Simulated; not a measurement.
# The first electron to leave Hs²⁺

Aim: remove one electron from each of the outer sub-shells of Hs²⁺ ([Rn] 5f14 6d6) in turn, let the ion relax, and find the cheapest removal. The parent's configuration is the lowest that an earlier search found at this level.

The numbers are computed with a radial shooting solver on a logarithmic mesh, Libxc functionals (non-relativistic Kohn-Sham, PBE, spin-polarised, spherical densities, point nucleus; open shells are filled with parallel spins first), except any that are marked as measured or tabulated.

5 further runs of the same task are left out: 5 set aside as unsound or not needed.

## (1) The atom as given

| Property | Result |
| --- | --- |
| element | hassium (Z = 108) |
| charge | +2 |
| electrons | 106 |
| configuration | [Rn] 5f14 6d6 |

Outer shells as boxes (Hund's rule):

Hs²⁺
```
[Rn] core
5f [↑↓][↑↓][↑↓][↑↓][↑↓][↑↓][↑↓]
6d [↑↓][↑ ][↑ ][↑ ][↑ ]
```

In the logs a row gives level, spin channel, occupation and eigenvalue; Etot, Ekin, Encl (electron-nucleus), Eh (Hartree) and Exc are energies, all in hartree; err is the last residual, it the number of iterations.

## (2) The parent, Hs²⁺

The parent was computed earlier with the same settings: E = -37558.488197 hartree. Its outer levels (eV):

```
  level  occupation  energy (eV)
  6s up           1      -79.485
6s down           1      -77.629
  5f up           7      -75.412
5f down           7      -75.017
  6p up           3      -57.211
6p down           3      -55.072
  6d up           5      -23.862
6d down           1      -21.417
```

## (3) Remove 6d: [Rn] 5f14 6d5

The run's settings:

```text
Z 108
configuration [Rn] 5f14 6d5
relativity non-relativistic
functional pbe,pbe
spin polarised
nucleus point
```

Standard output:

```text
1s      1   1.0000       -5151.47059419
2s      1   1.0000        -923.93836712
2p      1   3.0000        -898.72319884
3s      1   1.0000        -246.35477936
3p      1   3.0000        -233.57044977
3d      1   5.0000        -209.67233200
4s      1   1.0000         -68.52486077
4p      1   3.0000         -62.28752005
4d      1   5.0000         -50.57022091
4f      1   7.0000         -34.08223159
5s      1   1.0000         -16.77607361
5p      1   3.0000         -14.10409017
5d      1   5.0000          -9.27786995
5f      1   7.0000          -3.23497939
6s      1   1.0000          -3.38136771
6p      1   3.0000          -2.55663388
6d      1   5.0000          -1.29856115
1s      2   1.0000       -5151.47069259
2s      2   1.0000        -923.93099888
2p      2   3.0000        -898.71748102
3s      2   1.0000        -246.35210827
3p      2   3.0000        -233.56798884
3d      2   5.0000        -209.66802229
4s      2   1.0000         -68.52085211
4p      2   3.0000         -62.28312097
4d      2   5.0000         -50.56472696
4f      2   7.0000         -34.07701756
5s      2   1.0000         -16.76628342
5p      2   3.0000         -14.09444318
5d      2   5.0000          -9.26740979
5f      2   7.0000          -3.21474420
6s      2   1.0000          -3.28641477
6p      2   3.0000          -2.44790304
6d      2   0.0000          -1.17391253
Etot -37557.50989461811
Ekin 37551.19101010688
Encl -88966.16428161622
Eh 14423.287657359931
Exc -565.8242804687067
err 9.2489091539593e-10
it 15
```

E − E(parent) = 26.621 eV.

## (4) Remove 6p: [Hg] 5f14 6p5 6d6

The run's settings:

```text
Z 108
configuration [Hg] 5f14 6p5 6d6
relativity non-relativistic
functional pbe,pbe
spin polarised
nucleus point
```

Standard output:

```text
1s      1   1.0000       -5151.56620688
2s      1   1.0000        -924.02156119
2p      1   3.0000        -898.80807691
3s      1   1.0000        -246.43701074
3p      1   3.0000        -233.65297937
3d      1   5.0000        -209.75421256
4s      1   1.0000         -68.60761385
4p      1   3.0000         -62.37035353
4d      1   5.0000         -50.65286512
4f      1   7.0000         -34.16471330
5s      1   1.0000         -16.85785614
5p      1   3.0000         -14.18581761
5d      1   5.0000          -9.35926906
5f      1   7.0000          -3.31406178
6s      1   1.0000          -3.44106005
6p      1   3.0000          -2.60932226
6d      1   5.0000          -1.33213480
1s      2   1.0000       -5151.56402020
2s      2   1.0000        -924.01435205
2p      2   3.0000        -898.80144856
3s      2   1.0000        -246.43373120
3p      2   3.0000        -233.64952717
3d      2   5.0000        -209.74921720
4s      2   1.0000         -68.60223692
4p      2   3.0000         -62.36448516
4d      2   5.0000         -50.64607514
4f      2   7.0000         -34.15835092
5s      2   1.0000         -16.84566891
5p      2   3.0000         -14.17355063
5d      2   5.0000          -9.34545459
5f      2   7.0000          -3.28798358
6s      2   1.0000          -3.33543547
6p      2   2.0000          -2.49358931
6d      2   1.0000          -1.21161022
Etot -37556.23212960641
Ekin 37549.917768615705
Encl -88955.67410121209
Eh 14415.205521202097
Exc -565.6813182121216
err 8.526980469058142e-10
it 15
```

E − E(parent) = 61.391 eV.

## (5) Remove 5f: [Rn] 5f13 6d6

The run's settings:

```text
Z 108
configuration [Rn] 5f13 6d6
relativity non-relativistic
functional pbe,pbe
spin polarised
nucleus point
```

Standard output:

```text
1s      1   1.0000       -5151.80273712
2s      1   1.0000        -924.29144225
2p      1   3.0000        -899.07117177
3s      1   1.0000        -246.73208099
3p      1   3.0000        -233.94711162
3d      1   5.0000        -210.04668378
4s      1   1.0000         -68.88249591
4p      1   3.0000         -62.64532973
4d      1   5.0000         -50.92898348
4f      1   7.0000         -34.44735172
5s      1   1.0000         -17.10329496
5p      1   3.0000         -14.42649418
5d      1   5.0000          -9.58783848
5f      1   7.0000          -3.50728791
6s      1   1.0000          -3.49897337
6p      1   3.0000          -2.65284833
6d      1   5.0000          -1.34893668
1s      2   1.0000       -5151.80278107
2s      2   1.0000        -924.28381033
2p      2   3.0000        -899.06546640
3s      2   1.0000        -246.71768816
3p      2   3.0000        -233.93376922
3d      2   5.0000        -210.03449792
4s      2   1.0000         -68.87421130
4p      2   3.0000         -62.63647846
4d      2   5.0000         -50.91841917
4f      2   7.0000         -34.43381963
5s      2   1.0000         -17.06379315
5p      2   3.0000         -14.38690022
5d      2   5.0000          -9.54747585
5f      2   6.0000          -3.46149308
6s      2   1.0000          -3.41181332
6p      2   3.0000          -2.55837340
6d      2   1.0000          -1.24896783
Etot -37555.383679127845
Ekin 37549.06878483116
Encl -88930.67192643874
Eh 14391.404084822532
Exc -565.1846223428032
err 8.099687311537258e-10
it 15
```

E − E(parent) = 84.478 eV.

## (6) Remove 6s: [Xe] 4f14 5d10 5f14 6s1 6p6 6d6

The run's settings:

```text
Z 108
configuration [Xe] 4f14 5d10 5f14 6s1 6p6 6d6
relativity non-relativistic
functional pbe,pbe
spin polarised
nucleus point
```

Standard output:

```text
1s      1   1.0000       -5151.59417997
2s      1   1.0000        -924.04980716
2p      1   3.0000        -898.83552091
3s      1   1.0000        -246.46623988
3p      1   3.0000        -233.68195931
3d      1   5.0000        -209.78306478
4s      1   1.0000         -68.63771244
4p      1   3.0000         -62.40038666
4d      1   5.0000         -50.68288101
4f      1   7.0000         -34.19468148
5s      1   1.0000         -16.88760887
5p      1   3.0000         -14.21548900
5d      1   5.0000          -9.38868550
5f      1   7.0000          -3.34184031
6s      1   1.0000          -3.45753645
6p      1   3.0000          -2.62290767
6d      1   5.0000          -1.33905277
1s      2   1.0000       -5151.59136196
2s      2   1.0000        -924.04178711
2p      2   3.0000        -898.82881091
3s      2   1.0000        -246.46239662
3p      2   3.0000        -233.67822105
3d      2   5.0000        -209.77782035
4s      2   1.0000         -68.63159934
4p      2   3.0000         -62.39388897
4d      2   5.0000         -50.67550686
4f      2   7.0000         -34.18779708
5s      2   1.0000         -16.87414648
5p      2   3.0000         -14.20181025
5d      2   5.0000          -9.37297692
5f      2   7.0000          -3.31291047
6s      2   0.0000          -3.34985826
6p      2   3.0000          -2.50699591
6d      2   1.0000          -1.22184079
Etot -37555.38977306641
Ekin 37549.07597293495
Encl -88951.24981280246
Eh 14412.415548998542
Exc -565.6314821974481
err 8.68377251546731e-10
it 15
```

E − E(parent) = 84.312 eV.

## (7) Ion rearranged (move 6d to 7s after a removal): [Rn] 5f14 6d4 7s1

The run's settings:

```text
Z 108
configuration [Rn] 5f14 6d4 7s1
relativity non-relativistic
functional pbe,pbe
spin polarised
nucleus point
```

Standard output:

```text
1s      1   1.0000       -5151.62175500
2s      1   1.0000        -924.09157007
2p      1   3.0000        -898.87661741
3s      1   1.0000        -246.50626598
3p      1   3.0000        -233.72205138
3d      1   5.0000        -209.82431189
4s      1   1.0000         -68.67520258
4p      1   3.0000         -62.43785317
4d      1   5.0000         -50.72056723
4f      1   7.0000         -34.23256241
5s      1   1.0000         -16.92465890
5p      1   3.0000         -14.25271338
5d      1   5.0000          -9.42652679
5f      1   7.0000          -3.38216440
6s      1   1.0000          -3.51116929
6p      1   3.0000          -2.67898547
6d      1   4.0000          -1.39923709
7s      1   1.0000          -1.01245225
1s      2   1.0000       -5151.62134395
2s      2   1.0000        -924.08507559
2p      2   3.0000        -898.87150260
3s      2   1.0000        -246.50374422
3p      2   3.0000        -233.71969782
3d      2   5.0000        -209.82041848
4s      2   1.0000         -68.67136635
4p      2   3.0000         -62.43368178
4d      2   5.0000         -50.71548635
4f      2   7.0000         -34.22775923
5s      2   1.0000         -16.91555472
5p      2   3.0000         -14.24366094
5d      2   5.0000          -9.41656340
5f      2   7.0000          -3.36330960
6s      2   1.0000          -3.42709119
6p      2   3.0000          -2.58259948
6d      2   0.0000          -1.28407209
7s      2   0.0000          -0.91612582
Etot -37557.14322890746
Ekin 37550.84025752096
Encl -88950.27495196744
Eh 14407.84003364008
Exc -565.5485681010606
err 6.865195835037118e-10
it 15
```

E − E(parent) = 36.598 eV.

## (8) Ion rearranged (move 6d to 7p after a removal): [Rn] 5f14 6d4 7p1

The run's settings:

```text
Z 108
configuration [Rn] 5f14 6d4 7p1
relativity non-relativistic
functional pbe,pbe
spin polarised
nucleus point
```

Standard output:

```text
1s      1   1.0000       -5151.65454881
2s      1   1.0000        -924.12438053
2p      1   3.0000        -898.90939463
3s      1   1.0000        -246.53935303
3p      1   3.0000        -233.75514068
3d      1   5.0000        -209.85738171
4s      1   1.0000         -68.70838512
4p      1   3.0000         -62.47104509
4d      1   5.0000         -50.75376976
4f      1   7.0000         -34.26578143
5s      1   1.0000         -16.95766084
5p      1   3.0000         -14.28567736
5d      1   5.0000          -9.45939607
5f      1   7.0000          -3.41486611
6s      1   1.0000          -3.54339066
6p      1   3.0000          -2.71042105
6d      1   4.0000          -1.42658792
7p      1   1.0000          -0.81744062
1s      2   1.0000       -5151.65426018
2s      2   1.0000        -924.11795863
2p      2   3.0000        -898.90424166
3s      2   1.0000        -246.53690896
3p      2   3.0000        -233.75281854
3d      2   5.0000        -209.85349383
4s      2   1.0000         -68.70464736
4p      2   3.0000         -62.46694951
4d      2   5.0000         -50.74874509
4f      2   7.0000         -34.26102542
5s      2   1.0000         -16.94869791
5p      2   3.0000         -14.27678658
5d      2   5.0000          -9.44964285
5f      2   7.0000          -3.39622187
6s      2   1.0000          -3.45915721
6p      2   3.0000          -2.61432932
6d      2   0.0000          -1.31370444
7p      2   0.0000          -0.72678726
Etot -37556.93114062961
Ekin 37550.63188226957
Encl -88946.46367568009
Eh 14404.401045391049
Exc -565.5003926101406
err 6.177872631748479e-10
it 15
```

E − E(parent) = 42.370 eV.

## (9) What came out

```
                                          case              final configuration  Δ-SCF (eV)  −ε of the level emptied (eV)
                                     remove 6d                    [Rn] 5f14 6d5      26.621                        21.417
ion rearranged (move 6d to 7s after a removal)                [Rn] 5f14 6d4 7s1      36.598                             -
ion rearranged (move 6d to 7p after a removal)                [Rn] 5f14 6d4 7p1      42.370                             -
                                     remove 6p                [Hg] 5f14 6p5 6d6      61.391                        55.072
                                     remove 6s  [Xe] 4f14 5d10 5f14 6s1 6p6 6d6      84.312                        77.629
                                     remove 5f                    [Rn] 5f13 6d6      84.478                        75.017
```

Removal from 6d costs least (26.621 eV), ahead of 6p (61.391 eV). 6d is also the highest occupied level of the parent. NIST lists 29.3 eV (semi-empirical); its ground configuration differs from the one found lowest here for the parent and the ion. Relativity is left out here, which matters for elements this heavy. Open shells are spherical and high-spin; term and fine-structure splittings are not resolved.

Run times: 7 timed runs behind this took 0.2 to 0.23 s of wall time each (median 0.21 s), on one thread (processor not recorded).
